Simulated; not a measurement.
# P: a two-dimensional strain map, part 2 of 3

This session takes P and sets out to strain the cell in the xy plane and along z independently.

DFT PBEsol+D3(BJ), scalar-relativistic, plane waves, PAW.

### 11 Point p = 0.050, q = 0.050

input.yaml reads:

```yaml
crystal:
  lattice:
    - [4.4865501003, 0.0, 0.0]
    - [0.0, 4.4865501003, 0.0]
    - [0.0, 0.0, 4.5969]
  atoms:
    - { symbol: P, position: [0.0, 0.0, 0.0] }
basis:
  ecutwfc: 420
kpoints:
  mp_grid: { grid: [12, 12, 12] }
hamiltonian:
  xc: pbesol
  dispersion: d3bj
scf:
  occupations: { method: gaussian, width: 0.15 }
output:
  forces: true
  stress: true
  eigenvalues: true
```

Launch:

```bash
dft run input.yaml --threads 1 --pin off --max-ram 2560MiB --backend cpu --events-out ev --progress --plain --runs-dir out
```

The program printed (excerpt; [...] marks lines left out):

```text
Warning: RAYON_NUM_THREADS=1 ignored (pool sized by the plan → 1); use --threads N
[...]
[... 3 set-up lines as earlier in the session ...]
[...]
Crystal: 1 atoms, lattice volume = 92.532 Å³
Basis set: ecut = 420 eV, 1815 PW (Γ), exchange–correlation on 60×60×64 points (8 copies of the dense FFT grid, shifted against one another)
[...]
Entropy (-TS):   -0.050299 eV (-50.299 meV/atom)
Fermi energy:    -3.201831 eV
[...]
--- Forces (eV/Å), atoms counted from 1 ---
  atom   1  P      0.00000000    -0.00000000     0.00000000
[...]
--- Stress (GPa, compression-positive) ---
       -2.979151      -0.000000      -0.000000
       -0.000000      -2.979151      -0.000000
       -0.000000      -0.000000      -2.641117
  P = ⅓ Tr σ = -2.8665 GPa (-28.665 kbar)
--- Band table (eV; the first three rows and the last of 196) ---
  k-point 0: bands = ["-11.8508", "-2.8661", "-2.7806", "-2.7806", "1.3102", "4.1571", "4.2297"]
[...]
```

Wall time 4.3 s (1 thread of Intel Xeon Platinum 8488C (Sapphire Rapids), shared host); peak memory 0.48 GiB.

### 12 p = -0.050, q = -0.025

input.yaml: that of step 11 with these lines changed.

```diff
@@ -2,5 +2,5 @@
   lattice:
-    - [4.4865501003, 0.0, 0.0]
-    - [0.0, 4.4865501003, 0.0]
-    - [0.0, 0.0, 4.5969]
+    - [4.0592596145, 0.0, 0.0]
+    - [0.0, 4.0592596145, 0.0]
+    - [0.0, 0.0, 4.26855]
   atoms:
```

Launch:

```bash
dft run input.yaml --threads 1 --pin off --max-ram 2560MiB --backend cpu --events-out ev --progress --plain --runs-dir out
```

The program printed (excerpt; [...] marks lines left out):

```text
[...]
SCF converged after 6 iterations
Free energy (F): -735.833398 eV
[...]
E sigma→0 (E₀):  -735.817802 eV
Entropy (-TS):   -0.031192 eV (-31.192 meV/atom)
Fermi energy:    -2.446704 eV
[...]
--- Forces (eV/Å), atoms counted from 1 ---
  atom   1  P     -0.00000000    -0.00000000     0.00000000
[...]
--- Stress (GPa, compression-positive) ---
       -5.667310       0.000000       0.000000
        0.000000      -5.667310       0.000000
        0.000000       0.000000      -4.655581
  P = ⅓ Tr σ = -5.3301 GPa (-53.301 kbar)
--- Band table (eV; the first three rows and the last of 196) ---
  k-point 0: bands = ["-11.2828", "-1.9698", "-1.6994", "-1.6994", "2.3310", "4.9801", "5.1531"]
[...]
```

Run time: 3.2 s. Hardware: 1 thread of Intel Xeon Platinum 8488C (Sapphire Rapids), shared host; peak memory 0.44 GiB.

### 13 At p = -0.050, q = 0.025

input.yaml: that of step 12 with these lines changed.

```diff
@@ -4,3 +4,3 @@
     - [0.0, 4.0592596145, 0.0]
-    - [0.0, 0.0, 4.26855]
+    - [0.0, 0.0, 4.48745]
   atoms:
@@ -20 +20,5 @@
   eigenvalues: true
+  write_density: true
+  write_potential: true
+  elf: true
+  volumetric_format: npy
```

Launch:

```bash
dft run input.yaml --threads 1 --pin off --max-ram 2560MiB --backend cpu --events-out ev --progress --plain --runs-dir out
```

The program printed (excerpt; [...] marks lines left out):

```text
[...]
SCF converged after 6 iterations
Free energy (F): -735.741731 eV
[...]
E sigma→0 (E₀):  -735.723936 eV
Entropy (-TS):   -0.035591 eV (-35.591 meV/atom)
Fermi energy:    -2.598240 eV
[...]
--- Forces (eV/Å), atoms counted from 1 ---
  atom   1  P      0.00000000    -0.00000000     0.00000000
[...]
--- Stress (GPa, compression-positive) ---
       -5.458523       0.000000       0.000000
        0.000000      -5.458523       0.000000
        0.000000       0.000000      -3.516080
  P = ⅓ Tr σ = -4.8110 GPa (-48.110 kbar)
--- Band table (eV; the first three rows and the last of 196) ---
  k-point 0: bands = ["-11.4062", "-2.3144", "-1.8291", "-1.8291", "2.1068", "4.7506", "5.0590"]
[...]
```

It took 4.5 s on 1 thread of Intel Xeon Platinum 8488C (Sapphire Rapids), shared host; peak memory 0.47 GiB.

Density in a lattice plane of the grid's cell (edges 4.06 and 4.49 Å, at 0.000 of the third edge), which holds P.

Ten even steps from ' ' (0.00 e/Å³) to '@' (0.62 e/Å³):
```
::--##@@@@**==::..          ..::==**@@@@##--
##%%@@@@%%++--::..          ..::--++%%@@@@%%
@@@@@@##++--::..              ..::--++##@@@@
####**++--::....              ....::--++**##
====--::::..                      ..::::--==
::........                          ........
..                                          
                                            
                                            
                                            
                                            
                                            
..                                          
::........                          ........
====--::::..                      ..::::--==
####**++--::....              ....::--++**##
@@@@@@##++--::..              ..::--++##@@@@
##%%@@@@%%++--::..          ..::--++%%@@@@%%
::--##@@@@**==::..          ..::==**@@@@##--
  ..++@@@@##==::..          ..::==##@@@@++..
```
Columns run along the first of these edges and rows up along the second, over one cell in 22 and 20 even steps from the bottom left corner. Atoms in the plane (fractional): P at (0.00, 0.00).

ELF in the same plane.

Ten even steps from '0' (0.01) to '9' (0.87):
```
0027999874323478999720
3479999864222468999974
8999998753212357899999
9999987642111246789999
9999876431101134678999
8887654311000113456788
6665432110000011234566
4433211000000000112334
2111100000000000001111
1110000000000000000011
2111100000000000001111
4433211000000000112334
6665432110000011234566
8887654311000113456788
9999876431101134678999
9999987642111246789999
8999998753212357899999
3479999864222468999974
0027999874323478999720
0016999875323578999610
```
Columns run along the first of these edges and rows up along the second, over one cell in 22 and 20 even steps from the bottom left corner. Atoms in the plane (fractional): P at (0.00, 0.00).

Both are smooth fields of the valence electrons: close to the nuclei they are not physical.

Outside the cores ELF peaks at 0.87 in the shell around P, 0.8 Å from P.

### 14 p = -0.025, q = -0.050

input.yaml reads:

```yaml
crystal:
  lattice:
    - [4.166082236, 0.0, 0.0]
    - [0.0, 4.166082236, 0.0]
    - [0.0, 0.0, 4.1591]
  atoms:
    - { symbol: P, position: [0.0, 0.0, 0.0] }
basis:
  ecutwfc: 420
kpoints:
  mp_grid: { grid: [12, 12, 12] }
hamiltonian:
  xc: pbesol
  dispersion: d3bj
scf:
  occupations: { method: gaussian, width: 0.15 }
output:
  forces: true
  stress: true
  eigenvalues: true
```

Launch:

```bash
dft run input.yaml --threads 1 --pin off --max-ram 2560MiB --backend cpu --events-out ev --progress --plain --runs-dir out
```

The program printed (excerpt; [...] marks lines left out):

```text
[...]
SCF converged after 6 iterations
Free energy (F): -735.766131 eV
[...]
E sigma→0 (E₀):  -735.750189 eV
Entropy (-TS):   -0.031884 eV (-31.884 meV/atom)
Fermi energy:    -2.531303 eV
[...]
--- Forces (eV/Å), atoms counted from 1 ---
  atom   1  P      0.00000000     0.00000000    -0.00000000
[...]
--- Stress (GPa, compression-positive) ---
       -5.033524      -0.000000      -0.000000
       -0.000000      -5.033524      -0.000000
       -0.000000      -0.000000      -5.065586
  P = ⅓ Tr σ = -5.0442 GPa (-50.442 kbar)
--- Band table (eV; the first three rows and the last of 196) ---
  k-point 0: bands = ["-11.3391", "-1.9090", "-1.9090", "-1.9000", "2.2167", "4.9642", "4.9705"]
[...]
```

Run time: 3.2 s. Hardware: 1 thread of Intel Xeon Platinum 8488C (Sapphire Rapids), shared host; peak memory 0.46 GiB.

### 15 p = -0.025, q = 0.000

input.yaml: that of step 14 with these lines changed.

```diff
@@ -4,3 +4,3 @@
     - [0.0, 4.166082236, 0.0]
-    - [0.0, 0.0, 4.1591]
+    - [0.0, 0.0, 4.378]
   atoms:
```

Launch:

```bash
dft run input.yaml --threads 1 --pin off --max-ram 2560MiB --backend cpu --events-out ev --progress --plain --runs-dir out
```

The program printed (excerpt; [...] marks lines left out):

```text
[...]
SCF converged after 6 iterations
Free energy (F): -735.659957 eV
[...]
E sigma→0 (E₀):  -735.642237 eV
Entropy (-TS):   -0.035440 eV (-35.440 meV/atom)
Fermi energy:    -2.685653 eV
[...]
--- Forces (eV/Å), atoms counted from 1 ---
  atom   1  P      0.00000000     0.00000000     0.00000000
[...]
--- Stress (GPa, compression-positive) ---
       -4.823722       0.000000       0.000000
        0.000000      -4.823722       0.000000
        0.000000       0.000000      -3.917696
  P = ⅓ Tr σ = -4.5217 GPa (-45.217 kbar)
--- Band table (eV; the first three rows and the last of 196) ---
  k-point 0: bands = ["-11.4571", "-2.2711", "-2.0346", "-2.0346", "1.9978", "4.7137", "4.8778"]
[...]
```

Run time: 3.3 s. Hardware: 1 thread of Intel Xeon Platinum 8488C (Sapphire Rapids), shared host; peak memory 0.46 GiB.

### 16 At p = -0.025, q = 0.050

input.yaml: that of step 15 with these lines changed.

```diff
@@ -4,3 +4,3 @@
     - [0.0, 4.166082236, 0.0]
-    - [0.0, 0.0, 4.378]
+    - [0.0, 0.0, 4.5969]
   atoms:
@@ -20 +20,5 @@
   eigenvalues: true
+  write_density: true
+  write_potential: true
+  elf: true
+  volumetric_format: npy
```

Launch:

```bash
dft run input.yaml --threads 1 --pin off --max-ram 2560MiB --backend cpu --events-out ev --progress --plain --runs-dir out
```

The program printed (excerpt; [...] marks lines left out):

```text
[...]
SCF converged after 6 iterations
Free energy (F): -735.579046 eV
[...]
E sigma→0 (E₀):  -735.558649 eV
Entropy (-TS):   -0.040795 eV (-40.795 meV/atom)
Fermi energy:    -2.820133 eV
[...]
--- Forces (eV/Å), atoms counted from 1 ---
  atom   1  P      0.00000000     0.00000000     0.00000000
[...]
--- Stress (GPa, compression-positive) ---
       -4.647242       0.000000       0.000000
        0.000000      -4.647242       0.000000
        0.000000       0.000000      -2.932199
  P = ⅓ Tr σ = -4.0756 GPa (-40.756 kbar)
--- Band table (eV; the first three rows and the last of 196) ---
  k-point 0: bands = ["-11.5687", "-2.5728", "-2.1506", "-2.1506", "1.8083", "4.5000", "4.7946"]
[...]
```

It took 4.8 s on 1 thread of Intel Xeon Platinum 8488C (Sapphire Rapids), shared host; peak memory 0.46 GiB.

Density in a lattice plane of the grid's cell (edges 4.17 and 4.60 Å, at 0.000 of the third edge), which holds P.

Values in e/Å³, 12 rows by 10 columns:
```
0.37 0.61 0.46 0.15 0.05 0.03 0.05 0.15 0.46 0.61
0.59 0.50 0.25 0.09 0.03 0.02 0.03 0.09 0.25 0.50
0.25 0.19 0.10 0.04 0.02 0.01 0.02 0.04 0.10 0.19
0.08 0.06 0.04 0.02 0.01 0.01 0.01 0.02 0.04 0.06
0.03 0.02 0.02 0.01 0.00 0.00 0.00 0.01 0.02 0.02
0.02 0.02 0.01 0.01 0.00 0.00 0.00 0.01 0.01 0.02
0.03 0.02 0.02 0.01 0.00 0.00 0.00 0.01 0.02 0.02
0.08 0.06 0.04 0.02 0.01 0.01 0.01 0.02 0.04 0.06
0.25 0.19 0.10 0.04 0.02 0.01 0.02 0.04 0.10 0.19
0.59 0.50 0.25 0.09 0.03 0.02 0.03 0.09 0.25 0.50
0.37 0.61 0.46 0.15 0.05 0.03 0.05 0.15 0.46 0.61
0.03 0.41 0.54 0.19 0.06 0.04 0.06 0.19 0.54 0.41
```
Columns run along the first of these edges and rows up along the second, over one cell in 10 and 12 even steps from the bottom left corner. Atoms in the plane (fractional): P at (0.00, 0.00).

ELF in the same plane.

Ten even steps from ' ' (0.01) to '@' (0.87):
```
    --%%@@@@@@%%**==::::::==**%%@@@@@@%%--  
--==##@@@@@@@@%%**==::..::==**%%@@@@@@@@##==
%%@@@@@@@@@@%%##++--......--++##%%@@@@@@@@@@
@@@@@@@@@@%%##**==::......::==**##%%@@@@@@@@
@@@@@@%%%%##**==::..      ..::==**##%%%%@@@@
%%%%%%##**++==--..          ..--==++**##%%%%
******++==--::..              ..::--==++****
------::::....                  ....::::----
..........                          ........
......                                  ....
..........                          ........
------::::....                  ....::::----
******++==--::..              ..::--==++****
%%%%%%##**++==--..          ..--==++**##%%%%
@@@@@@%%%%##**==::..      ..::==**##%%%%@@@@
@@@@@@@@@@%%##**==::......::==**##%%@@@@@@@@
%%@@@@@@@@@@%%##++--......--++##%%@@@@@@@@@@
--==##@@@@@@@@%%**==::..::==**%%@@@@@@@@##==
    --%%@@@@@@%%**==::::::==**%%@@@@@@%%--  
    ..##@@@@@@%%**==::::::==**%%@@@@@@##..  
```
Columns run along the first of these edges and rows up along the second, over one cell in 22 and 20 even steps from the bottom left corner. Atoms in the plane (fractional): P at (0.00, 0.00).

Both are smooth fields of the valence electrons: close to the nuclei they are not physical.

Maxima of ELF outside the ion cores: 0.87 in the shell around P, 0.8 Å from P.

### 17 p = 0.000, q = -0.025

input.yaml reads:

```yaml
crystal:
  lattice:
    - [4.2729048574, 0.0, 0.0]
    - [0.0, 4.2729048574, 0.0]
    - [0.0, 0.0, 4.26855]
  atoms:
    - { symbol: P, position: [0.0, 0.0, 0.0] }
basis:
  ecutwfc: 420
kpoints:
  mp_grid: { grid: [12, 12, 12] }
hamiltonian:
  xc: pbesol
  dispersion: d3bj
scf:
  occupations: { method: gaussian, width: 0.15 }
output:
  forces: true
  stress: true
  eigenvalues: true
```

Launch:

```bash
dft run input.yaml --threads 1 --pin off --max-ram 2560MiB --backend cpu --events-out ev --progress --plain --runs-dir out
```

The program printed (excerpt; [...] marks lines left out):

```text
[...]
SCF converged after 6 iterations
Free energy (F): -735.599456 eV
[...]
E sigma→0 (E₀):  -735.581334 eV
Entropy (-TS):   -0.036244 eV (-36.244 meV/atom)
Fermi energy:    -2.760851 eV
[...]
--- Forces (eV/Å), atoms counted from 1 ---
  atom   1  P     -0.00000000     0.00000000     0.00000000
[...]
--- Stress (GPa, compression-positive) ---
       -4.267344      -0.000000      -0.000000
       -0.000000      -4.267344      -0.000000
       -0.000000      -0.000000      -4.285172
  P = ⅓ Tr σ = -4.2733 GPa (-42.733 kbar)
--- Band table (eV; the first three rows and the last of 196) ---
  k-point 0: bands = ["-11.5091", "-2.2182", "-2.2182", "-2.2134", "1.8979", "4.7053", "4.7089"]
[...]
```

It took 3.4 s on 1 thread of Intel Xeon Platinum 8488C (Sapphire Rapids), shared host; peak memory 0.45 GiB.

### 18 At p = 0.000, q = 0.025

input.yaml: that of step 17 with these lines changed.

```diff
@@ -4,3 +4,3 @@
     - [0.0, 4.2729048574, 0.0]
-    - [0.0, 0.0, 4.26855]
+    - [0.0, 0.0, 4.48745]
   atoms:
```

Launch:

```bash
dft run input.yaml --threads 1 --pin off --max-ram 2560MiB --backend cpu --events-out ev --progress --plain --runs-dir out
```

The program printed (excerpt; [...] marks lines left out):

```text
[...]
SCF converged after 6 iterations
Free energy (F): -735.505383 eV
[...]
E sigma→0 (E₀):  -735.485135 eV
Entropy (-TS):   -0.040497 eV (-40.497 meV/atom)
Fermi energy:    -2.897706 eV
[...]
--- Forces (eV/Å), atoms counted from 1 ---
  atom   1  P      0.00000000     0.00000000     0.00000000
[...]
--- Stress (GPa, compression-positive) ---
       -4.093469       0.000000       0.000000
        0.000000      -4.093469       0.000000
        0.000000       0.000000      -3.284057
  P = ⅓ Tr σ = -3.8237 GPa (-38.237 kbar)
--- Band table (eV; the first three rows and the last of 196) ---
  k-point 0: bands = ["-11.6165", "-2.5380", "-2.3309", "-2.3309", "1.7101", "4.4740", "4.6290"]
[...]
```

Run time: 3.5 s. Hardware: 1 thread of Intel Xeon Platinum 8488C (Sapphire Rapids), shared host; peak memory 0.47 GiB.

### 19 At p = 0.025, q = -0.050

input.yaml: that of step 18 with these lines changed.

```diff
@@ -2,5 +2,5 @@
   lattice:
-    - [4.2729048574, 0.0, 0.0]
-    - [0.0, 4.2729048574, 0.0]
-    - [0.0, 0.0, 4.48745]
+    - [4.3797274788, 0.0, 0.0]
+    - [0.0, 4.3797274788, 0.0]
+    - [0.0, 0.0, 4.1591]
   atoms:
```

Launch:

```bash
dft run input.yaml --threads 1 --pin off --max-ram 2560MiB --backend cpu --events-out ev --progress --plain --runs-dir out
```

The program printed (excerpt; [...] marks lines left out):

```text
[...]
SCF converged after 6 iterations
Free energy (F): -735.559023 eV
[...]
E sigma→0 (E₀):  -735.539603 eV
Entropy (-TS):   -0.038839 eV (-38.839 meV/atom)
Fermi energy:    -2.824750 eV
[...]
--- Forces (eV/Å), atoms counted from 1 ---
  atom   1  P      0.00000000     0.00000000     0.00000000
[...]
--- Stress (GPa, compression-positive) ---
       -3.765382       0.000000       0.000000
        0.000000      -3.765382       0.000000
        0.000000       0.000000      -4.647093
  P = ⅓ Tr σ = -4.0593 GPa (-40.593 kbar)
--- Band table (eV; the first three rows and the last of 196) ---
  k-point 0: bands = ["-11.5619", "-2.3830", "-2.3830", "-2.1381", "1.8073", "4.5413", "4.7317"]
[...]
```

It took 3.6 s on 1 thread of Intel Xeon Platinum 8488C (Sapphire Rapids), shared host; peak memory 0.47 GiB.

### 20 At p = 0.025, q = 0.000

input.yaml: that of step 19 with these lines changed.

```diff
@@ -4,3 +4,3 @@
     - [0.0, 4.3797274788, 0.0]
-    - [0.0, 0.0, 4.1591]
+    - [0.0, 0.0, 4.378]
   atoms:
```

Launch:

```bash
dft run input.yaml --threads 1 --pin off --max-ram 2560MiB --backend cpu --events-out ev --progress --plain --runs-dir out
```

The program printed (excerpt; [...] marks lines left out):

```text
[...]
SCF converged after 6 iterations
Free energy (F): -735.451178 eV
[...]
E sigma→0 (E₀):  -735.430449 eV
Entropy (-TS):   -0.041459 eV (-41.459 meV/atom)
Fermi energy:    -2.964595 eV
[...]
--- Forces (eV/Å), atoms counted from 1 ---
  atom   1  P     -0.00000000     0.00000000     0.00000000
[...]
--- Stress (GPa, compression-positive) ---
       -3.606791       0.000000       0.000000
        0.000000      -3.606791       0.000000
        0.000000       0.000000      -3.613039
  P = ⅓ Tr σ = -3.6089 GPa (-36.089 kbar)
--- Band table (eV; the first three rows and the last of 196) ---
  k-point 0: bands = ["-11.6643", "-2.4918", "-2.4918", "-2.4901", "1.6224", "4.4716", "4.4729"]
[...]
```

Run time: 3.7 s. Hardware: 1 thread of Intel Xeon Platinum 8488C (Sapphire Rapids), shared host; peak memory 0.47 GiB.

### 21 Point p = 0.025, q = 0.050

input.yaml: that of step 20 with these lines changed.

```diff
@@ -4,3 +4,3 @@
     - [0.0, 4.3797274788, 0.0]
-    - [0.0, 0.0, 4.378]
+    - [0.0, 0.0, 4.5969]
   atoms:
@@ -20 +20,5 @@
   eigenvalues: true
+  write_density: true
+  write_potential: true
+  elf: true
+  volumetric_format: npy
```

Launch:

```bash
dft run input.yaml --threads 1 --pin off --max-ram 2560MiB --backend cpu --events-out ev --progress --plain --runs-dir out
```

The program printed (excerpt; [...] marks lines left out):

```text
[...]
WARN: The input density's exchange-correlation potential varies sharply where the density is thin. Do not read a vacuum level from v_tot or v_xc, or from such a field of the output density. On a cell that repeats whose density bears no net charge and no dipole along the vacuum's axis use [...]
SCF converged after 6 iterations
Free energy (F): -735.368227 eV
[...]
E sigma→0 (E₀):  -735.344983 eV
Entropy (-TS):   -0.046489 eV (-46.489 meV/atom)
Fermi energy:    -3.086197 eV
[...]
--- Forces (eV/Å), atoms counted from 1 ---
  atom   1  P     -0.00000000    -0.00000000     0.00000000
[...]
--- Stress (GPa, compression-positive) ---
       -3.464029      -0.000000      -0.000000
       -0.000000      -3.464029      -0.000000
       -0.000000      -0.000000      -2.741922
  P = ⅓ Tr σ = -3.2233 GPa (-32.233 kbar)
--- Band table (eV; the first three rows and the last of 196) ---
  k-point 0: bands = ["-11.7619", "-2.7744", "-2.5929", "-2.5929", "1.4605", "4.2581", "4.4040"]
[...]
```

Run time: 5.2 s. Hardware: 1 thread of Intel Xeon Platinum 8488C (Sapphire Rapids), shared host; peak memory 0.48 GiB.

Density in a lattice plane of the grid's cell (edges 4.38 and 4.60 Å, at 0.000 of the third edge), which holds P.

Ten even steps from '0' (0.00 e/Å³) to '9' (0.65 e/Å³):
```
2379852100000001258973
7899642100000001246998
9987431100000001134789
6654211000000000112456
3332110000000000011233
1111000000000000000111
0000000000000000000000
0000000000000000000000
0000000000000000000000
0000000000000000000000
0000000000000000000000
0000000000000000000000
0000000000000000000000
1111000000000000000111
3332110000000000011233
6654211000000000112456
9987431100000001134789
7899642100000001246998
2379852100000001258973
0159853100000001358951
```
Columns run along the first of these edges and rows up along the second, over one cell in 22 and 20 even steps from the bottom left corner. Atoms in the plane (fractional): P at (0.00, 0.00).

ELF in the same plane.

Ten even steps from '0' (0.00) to '9' (0.87):
```
0038999863212368999830
3479998753111357899974
8999998642111246899999
9999987532101235789999
9998875421000124578899
8887654210000012456788
6665432100000001234566
4333211000000000112333
1111100000000000001111
1110000000000000000011
1111100000000000001111
4333211000000000112333
6665432100000001234566
8887654210000012456788
9998875421000124578899
9999987532101235789999
8999998642111246899999
3479998753111357899974
0038999863212368999830
0017999864212468999710
```
Columns run along the first of these edges and rows up along the second, over one cell in 22 and 20 even steps from the bottom left corner. Atoms in the plane (fractional): P at (0.00, 0.00).

Both are smooth fields of the valence electrons: close to the nuclei they are not physical.

Outside the cores ELF peaks at 0.87 in the shell around P, 0.8 Å from P.

### 22 Point p = 0.050, q = -0.025

input.yaml reads:

```yaml
crystal:
  lattice:
    - [4.4865501003, 0.0, 0.0]
    - [0.0, 4.4865501003, 0.0]
    - [0.0, 0.0, 4.26855]
  atoms:
    - { symbol: P, position: [0.0, 0.0, 0.0] }
basis:
  ecutwfc: 420
kpoints:
  mp_grid: { grid: [12, 12, 12] }
hamiltonian:
  xc: pbesol
  dispersion: d3bj
scf:
  occupations: { method: gaussian, width: 0.15 }
output:
  forces: true
  stress: true
  eigenvalues: true
```

Launch:

```bash
dft run input.yaml --threads 1 --pin off --max-ram 2560MiB --backend cpu --events-out ev --progress --plain --runs-dir out
```

The program printed (excerpt; [...] marks lines left out):

```text
Warning: RAYON_NUM_THREADS=1 ignored (pool sized by the plan → 1); use --threads N
[...]
[... 3 set-up lines as earlier in the session ...]
[...]
Crystal: 1 atoms, lattice volume = 85.922 Å³
Basis set: ecut = 420 eV, 1679 PW (Γ), exchange–correlation on 60×60×60 points (8 copies of the dense FFT grid, shifted against one another)
[...]
Entropy (-TS):   -0.044406 eV (-44.406 meV/atom)
Fermi energy:    -3.021481 eV
[...]
--- Forces (eV/Å), atoms counted from 1 ---
  atom   1  P      0.00000000     0.00000000    -0.00000000
[...]
--- Stress (GPa, compression-positive) ---
       -3.167160      -0.000000      -0.000000
       -0.000000      -3.167160      -0.000000
       -0.000000      -0.000000      -3.942112
  P = ⅓ Tr σ = -3.4255 GPa (-34.255 kbar)
--- Band table (eV; the first three rows and the last of 196) ---
  k-point 0: bands = ["-11.7119", "-2.6362", "-2.6362", "-2.4269", "1.5450", "4.3218", "4.4930"]
[...]
```

Wall time 3.6 s (1 thread of Intel Xeon Platinum 8488C (Sapphire Rapids), shared host); peak memory 0.48 GiB.

(Part 2 of 3 ends here.)
